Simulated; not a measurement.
# La5N: from a guess to a relaxed structure, part 3 of 3

Where does this trial cell of La5N go when cell and atoms are let free?

DFT PBE, scalar-relativistic, plane waves, PAW.

### 4 Relaxing again on a mesh for the new cell

input.yaml

```yaml
crystal:
  lattice:
    - [6.1017827733, 0.0, 0.0]
    - [-3.0508913866, 5.28429889, 0.0]
    - [0.0, 0.0, 6.2467547962]
  atoms:
    - { symbol: La, position: [0.3333333333, 0.6666666667, 0.0] }
    - { symbol: La, position: [0.6666666667, 0.3333333333, 0.0] }
    - { symbol: La, position: [0.5, 0.0, 0.5] }
    - { symbol: La, position: [0.5, 0.5, 0.5] }
    - { symbol: La, position: [0.0, 0.5, 0.5] }
    - { symbol: "N", position: [0.0, 0.0, 0.0] }
basis:
  ecutwfc: 420
kpoints:
  mp_grid: { grid: [6, 6, 6] }
hamiltonian:
  xc: pbe
scf:
  occupations: { method: gaussian, width: 0.1 }
output:
  forces: true
  stress: true
  eigenvalues: true
relax:
  adjacent_minimum: "off"
  f_tol: 0.01
  max_steps: 80
  cell: { stress_tol: 0.05 }
```

On the command line:

```
> dft run input.yaml --threads 1 --pin off --max-ram 2560MiB --backend cpu --events-out ev --progress --plain --runs-dir out
```

Log, cut to the lines that bear on the results:

```text
Warning: RAYON_NUM_THREADS=1 ignored (pool sized by the plan → 1); use --threads N
[...]
Pseudopotentials: kind: paw
Pseudopotential: La, paw, valence charge 11, recommended cutoff 420 eV (normal), La.paw
Pseudopotential: N, paw, valence charge 5, recommended cutoff 420 eV (normal), N.paw
Functional definition: PBE
[...]
Crystal: 6 atoms, lattice volume = 201.418 Å³
[...]
  cell:  # Å, volume = 201.4181 Å³
    - [6.101782773269941, -2.886752751072973e-11, 0.0]
    - [-3.0508913866099703, 5.284298890040466, 0.0]
    - [0.0, 0.0, 6.2467547962]
  atoms:
    - { symbol: La, position: [0.3333333333333333, 0.6666666666666667, 0.0] }
    - { symbol: La, position: [0.6666666666666667, 0.33333333333333326, 0.0] }
    - { symbol: La, position: [0.49999999999999994, 0.0, 0.5] }
    - { symbol: La, position: [0.5, 0.5, 0.5] }
    - { symbol: La, position: [2.7755575615628914e-17, 0.49999999999999994, 0.5] }
    - { symbol: N, position: [0.0, 0.0, 0.0] }
```

Run time: 33 s. Hardware: 1 thread of Arm Neoverse V1, shared host; peak memory 0.52 GiB.

Relaxation path:

| step | E - E(step 1) (eV/cell) | largest force component (eV/Å) | pressure (GPa) | volume (Å³) |
| --- | --- | --- | --- | --- |
| 1 | 0.0000 | 0.0000 | -0.01 | 201.42 |
| 2 | 0.0000 | 0.0000 | -0.01 | 201.42 |

Step 1 is the start. Step 2 repeats the geometry before it on a plane-wave basis chosen anew for that cell, so its energy need not be comparable with the rows above.

|  | before | after | change |
| --- | --- | --- | --- |
| a (Å) | 6.102 | 6.102 | 0.0 % |
| b (Å) | 6.102 | 6.102 | 0.0 % |
| c (Å) | 6.247 | 6.247 | 0.0 % |
| volume (Å³/atom) | 33.57 | 33.57 | 0.0 % |
| shortest distance (Å) | 3.051 | 3.051 | 0.0 % |
| space group (0.01 Å) | P6/mmm | P6/mmm | same |

Forces and stress were held to the start's 24 operations: a distortion of lower symmetry was not tested.

### 5 Changed: xc_grid 3, occupations.method methfessel_paxton, occupations.width 0.15

input.yaml: that of step 4 with these lines changed.

```diff
@@ -14,2 +14,3 @@
   ecutwfc: 420
+  xc_grid: 3
 kpoints:
@@ -19,11 +20,6 @@
 scf:
-  occupations: { method: gaussian, width: 0.1 }
+  occupations: { method: methfessel_paxton, width: 0.15 }
 output:
   forces: true
+  eigenvalues: true
   stress: true
-  eigenvalues: true
-relax:
-  adjacent_minimum: "off"
-  f_tol: 0.01
-  max_steps: 80
-  cell: { stress_tol: 0.05 }
```

On the command line:

```
> dft run input.yaml --threads 1 --pin off --max-ram 2560MiB --backend cpu --events-out ev --progress --plain --runs-dir out
```

Log, cut to the lines that bear on the results:

```text
Warning: RAYON_NUM_THREADS=1 ignored (pool sized by the plan → 1); use --threads N
[...]
[... 4 set-up lines as earlier in the session ...]
[...]
Crystal: 6 atoms, lattice volume = 201.418 Å³
[...]
  atom   3  La    -0.00000000    -0.00000000     0.00000000
  atom   4  La    -0.00000000     0.00000000     0.00000000
  atom   5  La    -0.00000000     0.00000000    -0.00000000
  atom   6  N      0.00000000     0.00000000     0.00000000
[...]
--- Stress (GPa, compression-positive) ---
       -0.014743       0.000000       0.000000
        0.000000      -0.014743       0.000000
        0.000000       0.000000      -0.021373
  P = ⅓ Tr σ = -0.0170 GPa (-0.170 kbar)
--- Band table (eV; the first three rows and the last of 28) ---
[...]
```

Run time: 15 s. Hardware: 1 thread of Arm Neoverse V1, shared host; peak memory 0.57 GiB.

| run | ending | energy change | pressure (GPa) | gap (eV) | force (eV/Å) | cycles | time |
| --- | --- | --- | --- | --- | --- | --- | --- |
| step 4 | converged | 0 | 0.0 | 0.00 | 0.00 | - | 33 s |
| variant | converged | +0.3 meV/atom (σ→0) | 0.0 | 0.00 | 0.00 | 9 | 15 s |

Changing the numerical grids and smearing leaves the energy as it was (+0.3 meV/atom).

### 6 Summary of results

The summary covers parts 1 to 3. Changes of volume or cell count from the first structure of part 1.

```
                                                              quantity                                                                       value
                                symmetry at the end (tolerance 0.05 Å)                                                space group P6/mmm (No. 191)
                                                     conventional cell  a = 6.102 Å, b = 6.102 Å, c = 6.247 Å, α = 90.00°, β = 90.00°, γ = 120.00°
                                                                volume                                                               33.57 Å³/atom
energy over the elements (uncorrected; H, N, O, F and Cl as molecules)                                                               +1.24 eV/atom
                                                       gap on the mesh                                                                none (metal)
```

What this shows: The space group P6/mmm (No. 191) is kept, and the volume per atom grows by 14.5 % from the first guess. With a positive formation energy it can't be a ground state. No finished test with a distortion of lower symmetry is shown, so the end may be a saddle point. Spin-orbit coupling is left out for La.
